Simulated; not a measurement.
# Cu(AsH3)Me (CH₆AsCu): one molecule under many settings

Aim: run Cu(AsH3)Me (CH₆AsCu) under a spread of inputs, and see what each costs and gives.

Program: an electronic-structure code, Gaussian basis. Level of theory: the settings change from run to run. These are calculated values, not measurements.

**1. The relaxed structure**

The geometry comes from an earlier relaxation with B3LYP-D4/def2-SVP; it is a stationary point, not always the lowest conformer.

9 atoms, charge 0, spin multiplicity 1.

Atoms are counted from 1 here; the program's logs count them from 0.

Bond lengths: Cu1–As2 2.353 Å, Cu1–C6 1.929 Å, As2–H3 1.518 Å, As2–H4 1.519 Å, As2–H5 1.518 Å, C6–H7 1.104 Å, C6–H8 1.104 Å, C6–H9 1.104 Å. Angles: As2–Cu1–C6 179.8°, Cu1–As2–H3 120.6°, Cu1–As2–H4 120.8°, Cu1–As2–H5 120.6°, H3–As2–H4 96.3°, H3–As2–H5 96.3°, H4–As2–H5 96.3°, Cu1–C6–H7 111.2°, Cu1–C6–H8 111.3°, Cu1–C6–H9 111.2°, H7–C6–H8 107.7°, H7–C6–H9 107.7°, H8–C6–H9 107.7°.

**2. wPBEh/def2-TZVP**

This run has unrestricted orbitals.

Contents of in.yaml:

```yaml
crystal:
  periodic: [false, false, false]
  atoms:
    - {symbol: Cu, position_ang: [-0.000691, -0.000236, -0.313109]}
    - {symbol: As, position_ang: [-0.010995, -0.026512, 2.039271]}
    - {symbol: H, position_ang: [1.287043, -0.155850, 2.816544]}
    - {symbol: H, position_ang: [-0.769726, -1.097822, 2.802511]}
    - {symbol: H, position_ang: [-0.557180, 1.154327, 2.822260]}
    - {symbol: C, position_ang: [0.010951, 0.027036, -2.242063]}
    - {symbol: H, position_ang: [-1.015771, 0.034193, -2.648391]}
    - {symbol: H, position_ang: [0.527301, -0.858869, -2.651774]}
    - {symbol: H, position_ang: [0.529078, 0.923743, -2.625240]}
basis:
  gaussian: {orbitals: def2-TZVP}
magnetization: {spin_polarized: true, initial_magnetization: 0}
hamiltonian: {xc: {name: wPBEh}}
scf: {omitted_lower_state_checks: [starts]}
output: {forces: true}
```

The run is started by

```sh
$ dft run in.yaml --threads 4 --pin off --events-out ev --progress --plain --max-ram 3916MiB
```

The program printed, shortened:

```text
Functional definition: wPBEh
  name "wPBEh"
  cite "Heyd, Scuseria & Ernzerhof, J. Chem. Phys. 118, 8207 (2003) doi:10.1063/1.1564060"
  cite "Krukau, Vydrov, Izmaylov & Scuseria, J. Chem. Phys. 125, 224106 (2006) doi:10.1063/1.2404663"
  cite "Heyd & Scuseria, J. Chem. Phys. 120, 7274 (2004) doi:10.1063/1.1668634"
  cite "Ernzerhof & Perdew, J. Chem. Phys. 109, 3313 (1998) doi:10.1063/1.476928"
  cite "Perdew, Burke & Ernzerhof, Phys. Rev. Lett. 77, 3865 (1996) doi:10.1103/PhysRevLett.77.3865"
  parent pbe
[...]
1409 factors; their error is unknown
86 factors; integrals over basis functions are off by at most 2.1e-6 eV
[...]
mean field -106601.87114501 eV, -3917.5465072358 hartree, gradient 2.8e-5 eV, S^2 0.000000; 0 other end points of the search recorded, 0 dependent functions left out
[...]
reference -106601.87119863 eV, -3917.5465092061 hartree; 37, 37 occupied and 123, 123 virtual orbitals, 1409 factors
Total energy: -106601.87119863 eV, -3917.5465092061 hartree
Atom 0 at    -0.000691    -0.000236    -0.313109 Å, force     0.000660     0.001136    -0.042779 eV/Å
Atom 1 at    -0.010995    -0.026512     2.039271 Å, force    -0.000056    -0.000328     0.138243 eV/Å
Atom 2 at     1.287043    -0.155850     2.816544 Å, force    -0.115672     0.011578    -0.083500 eV/Å
Atom 3 at    -0.769726    -1.097822     2.802511 Å, force     0.067498     0.095364    -0.083852 eV/Å
Atom 4 at    -0.557180     1.154327     2.822260 Å, force     0.048750    -0.105221    -0.083770 eV/Å
Atom 5 at     0.010951     0.027036    -2.242063 Å, force     0.001562     0.003751    -0.216672 eV/Å
Atom 6 at    -1.015771     0.034193    -2.648391 Å, force     0.286551    -0.002497     0.126303 eV/Å
Atom 7 at     0.527301    -0.858869    -2.651774 Å, force    -0.144426     0.246972     0.127328 eV/Å
Atom 8 at     0.529078     0.923743    -2.625240 Å, force    -0.144868    -0.250755     0.118698 eV/Å
Dipole moment:    -0.005414    -0.013312     1.089613 e Å
Checks for a lower state left out: starts
```

It took 2.8 s on 4 threads of INTEL XEON PLATINUM 8581C at 2.30GHz, shared host; peak memory 0.67 GiB.

Largest force 0.313 eV/Å, dipole 5.23 D, ⟨S²⟩ 0.000.

**3. PBEsol/def2-mTZVP**

Changes to in.yaml since step 2:

```diff
@@ -13,6 +13,4 @@
 basis:
-  gaussian: {orbitals: def2-TZVP}
-magnetization: {spin_polarized: true, initial_magnetization: 0}
-hamiltonian: {xc: {name: wPBEh}}
-scf: {omitted_lower_state_checks: [starts]}
+  gaussian: {orbitals: def2-mTZVP}
+hamiltonian: {xc: {name: PBEsol}}
 output: {forces: true}
```

The command is unchanged.

The program printed, shortened:

```text
Functional definition: PBEsol
  name "PBEsol"
  cite "Perdew et al., Phys. Rev. Lett. 100, 136406 (2008) doi:10.1103/PhysRevLett.100.136406"
  cite "Perdew, Burke & Ernzerhof, Phys. Rev. Lett. 77, 3865 (1996) doi:10.1103/PhysRevLett.77.3865"
  parent pbesol
[...]
1185 factors; their error is unknown
[...]
mean field -106515.84299103 eV, -3914.3850308887 hartree, gradient 4.8e-5 eV, S^2 0.000000; 0 other end points of the search recorded, 0 dependent functions left out
[...]
reference -106515.84304534 eV, -3914.3850328848 hartree; 37, 37 occupied and 69, 69 virtual orbitals, 1185 factors
Total energy: -106515.84304534 eV, -3914.3850328848 hartree
Atom 0 at    -0.000691    -0.000236    -0.313109 Å, force     0.001374     0.002540    -0.081929 eV/Å
Atom 1 at    -0.010995    -0.026512     2.039271 Å, force     0.002900     0.007592    -0.658910 eV/Å
Atom 2 at     1.287043    -0.155850     2.816544 Å, force     0.092926    -0.009563     0.081902 eV/Å
Atom 3 at    -0.769726    -1.097822     2.802511 Å, force    -0.054963    -0.077565     0.079624 eV/Å
Atom 4 at    -0.557180     1.154327     2.822260 Å, force    -0.039027     0.084298     0.082514 eV/Å
Atom 5 at     0.010951     0.027036    -2.242063 Å, force    -0.002000    -0.004620     0.365924 eV/Å
Atom 6 at    -1.015771     0.034193    -2.648391 Å, force    -0.031076    -0.000983     0.043757 eV/Å
Atom 7 at     0.527301    -0.858869    -2.651774 Å, force     0.015011    -0.027404     0.043748 eV/Å
Atom 8 at     0.529078     0.923743    -2.625240 Å, force     0.014853     0.025705     0.043369 eV/Å
Dipole moment:    -0.004799    -0.011853     0.983923 e Å
```

It took 0.65 s on 4 threads of INTEL XEON PLATINUM 8581C at 2.30GHz, shared host.

Largest force 0.659 eV/Å, dipole 4.73 D.

**4. BLYP/def2-mTZVPP**

Set apart from the defaults: atoms shaken by 0.15 Å, D4 dispersion.

Contents of in.yaml:

```yaml
crystal:
  periodic: [false, false, false]
  atoms:
    - {symbol: Cu, position_ang: [-0.029072, 0.084742, -0.184183]}
    - {symbol: As, position_ang: [0.052718, -0.292119, 1.970439]}
    - {symbol: H, position_ang: [1.371695, -0.269749, 3.121128]}
    - {symbol: H, position_ang: [-0.763477, -0.992563, 2.828858]}
    - {symbol: H, position_ang: [-0.529379, 1.488964, 2.910289]}
    - {symbol: C, position_ang: [0.130703, -0.027326, -2.355887]}
    - {symbol: H, position_ang: [-1.126663, -0.103029, -2.833479]}
    - {symbol: H, position_ang: [0.382564, -0.748736, -2.495631]}
    - {symbol: H, position_ang: [0.594088, 0.902396, -2.449663]}
basis:
  gaussian: {orbitals: def2-mTZVPP}
hamiltonian: {xc: {name: BLYP}, dispersion: d4}
output: {forces: true}
```

The command is unchanged.

The program printed, shortened:

```text
Functional definition: BLYP
  name "BLYP"
  cite "Becke, Phys. Rev. A 38, 3098 (1988) doi:10.1103/PhysRevA.38.3098"
  cite "Lee, Yang & Parr, Phys. Rev. B 37, 785 (1988) doi:10.1103/PhysRevB.37.785"
[...]
1269 factors; their error is unknown
[...]
mean field -106613.92778733 eV, -3917.9895806685 hartree, gradient 9.9e-6 eV, S^2 0.000000; 0 other end points of the search recorded, 0 dependent functions left out
[...]
reference -106613.92815932 eV, -3917.9895943392 hartree; 37, 37 occupied and 81, 81 virtual orbitals, 1269 factors
Total energy: -106614.29330751 eV, -3918.0030132876 hartree
Atom 0 at    -0.029072     0.084742    -0.184183 Å, force     0.078329    -0.362934    -2.769117 eV/Å
Atom 1 at     0.052718    -0.292119     1.970439 Å, force     3.070747     4.478087     2.242627 eV/Å
Atom 2 at     1.371695    -0.269749     3.121128 Å, force    -1.501425    -0.189479    -1.651359 eV/Å
Atom 3 at    -0.763477    -0.992563     2.828858 Å, force    -2.261548    -2.022691     2.088086 eV/Å
Atom 4 at    -0.529379     1.488964     2.910289 Å, force     0.630251    -2.232148    -1.227603 eV/Å
Atom 5 at     0.130703    -0.027326    -2.355887 Å, force   -14.826549    24.459678     6.389410 eV/Å
Atom 6 at    -1.126663    -0.103029    -2.833479 Å, force     3.460861     0.790799     1.351792 eV/Å
Atom 7 at     0.382564    -0.748736    -2.495631 Å, force    10.457218   -26.042024    -5.400882 eV/Å
Atom 8 at     0.594088     0.902396    -2.449663 Å, force     0.892115     1.120713    -1.022953 eV/Å
Dipole moment:     0.020721    -0.148672     0.768287 e Å
```

It took 0.7 s on 4 threads of INTEL XEON PLATINUM 8581C at 2.30GHz, shared host.

Largest force 29.307 eV/Å, dipole 3.76 D.

**5. PBE/def2-mTZVPP**

Options: multiplicity 3, restricted open-shell orbitals, atoms shaken by 0.03 Å, D3(BJ) dispersion.

Contents of in.yaml:

```yaml
crystal:
  periodic: [false, false, false]
  atoms:
    - {symbol: Cu, position_ang: [-0.010433, 0.011439, -0.330263]}
    - {symbol: As, position_ang: [0.003266, 0.033687, 2.085163]}
    - {symbol: H, position_ang: [1.307199, -0.192381, 2.780432]}
    - {symbol: H, position_ang: [-0.762394, -1.130221, 2.817733]}
    - {symbol: H, position_ang: [-0.506343, 1.181261, 2.815768]}
    - {symbol: C, position_ang: [0.025295, 0.037898, -2.215480]}
    - {symbol: H, position_ang: [-1.004608, 0.005542, -2.629625]}
    - {symbol: H, position_ang: [0.525826, -0.843500, -2.669561]}
    - {symbol: H, position_ang: [0.561265, 0.913620, -2.647626]}
basis:
  gaussian: {orbitals: def2-mTZVPP}
magnetization: {spin_polarized: false, initial_magnetization: 2}
hamiltonian: {xc: {name: PBE}, dispersion: d3bj}
scf: {omitted_lower_state_checks: [starts]}
output: {forces: true}
```

Same command.

The program printed, shortened:

```text
Functional definition: PBE
  name "PBE"
  cite "Perdew, Burke & Ernzerhof, Phys. Rev. Lett. 77, 3865 (1996) doi:10.1103/PhysRevLett.77.3865"
  parent pbe
[...]
1269 factors; their error is unknown
[...]
mean field -106595.44547434 eV, -3917.3103681938 hartree, gradient 1.9e-6 eV, S^2 2.000000; 0 other end points of the search recorded, 0 dependent functions left out
[...]
reference -106595.44553983 eV, -3917.3103706007 hartree; 38, 36 occupied and 80, 82 virtual orbitals, 1269 factors
Total energy: -106595.60331729 eV, -3917.3161688153 hartree
Atom 0 at    -0.010433     0.011439    -0.330263 Å, force     0.388286     0.414458     0.001090 eV/Å
Atom 1 at     0.003266     0.033687     2.085163 Å, force    -0.309268    -1.764509    -0.230064 eV/Å
Atom 2 at     1.307199    -0.192381     2.780432 Å, force     0.611564     0.132103     0.281660 eV/Å
Atom 3 at    -0.762394    -1.130221     2.817733 Å, force    -0.102483    -0.012166     0.270557 eV/Å
Atom 4 at    -0.506343     1.181261     2.815768 Å, force    -0.442565     1.387564     0.954371 eV/Å
Atom 5 at     0.025295     0.037898    -2.215480 Å, force     0.053324    -0.255690    -2.973657 eV/Å
Atom 6 at    -1.004608     0.005542    -2.629625 Å, force    -0.211900     0.212474     0.472945 eV/Å
Atom 7 at     0.525826    -0.843500    -2.669561 Å, force     0.164338    -0.230229     0.584969 eV/Å
Atom 8 at     0.561265     0.913620    -2.647626 Å, force    -0.151298     0.115995     0.638130 eV/Å
Dipole moment:    -0.030955    -0.019328     0.238043 e Å
Checks for a lower state left out: starts
```

Run time: 1.8 s. Hardware: 4 threads of INTEL XEON PLATINUM 8581C at 2.30GHz, shared host.

Largest force 2.985 eV/Å, dipole 1.16 D.

**6. All runs side by side**

```csv
level,charge,multiplicity,geometry,functions,energy (eV),time
wPBEh/def2-TZVP,0,1,relaxed,160,-106601.871,2.8 s
PBEsol/def2-mTZVP,0,1,relaxed,106,-106515.843,0.65 s
BLYP/def2-mTZVPP,0,1,shaken,118,-106614.293,0.7 s
PBE/def2-mTZVPP,0,3,shaken,118,-106595.603,1.8 s
```

**7. Results**

| quantity | value |
| --- | --- |
| runs | 4 |
| quickest | PBEsol/def2-mTZVP, 0.65 s |
| slowest | wPBEh/def2-TZVP, 2.8 s |
| spread of total energies, same state and geometry | 86.0 eV |
| dipole, same state and geometry | 4.73 to 5.23 D |

What this shows: wPBEh/def2-TZVP took 4 times as long as PBEsol/def2-mTZVP. The jobs differ in tasks and options as well as level. Total energies at one charge and spin differ by 86 eV between levels, so only differences within one level mean anything. At the B3LYP-D4/def2-SVP geometry and in the same state, the sound runs without point charges leave forces up to 0.66 eV/Å (PBEsol/def2-mTZVP), against 29.3 eV/Å where the atoms were moved.

Hardware used for the timed runs behind this: 4 threads of Intel Xeon Platinum 8581C. The machines were shared, and the program was a development build.
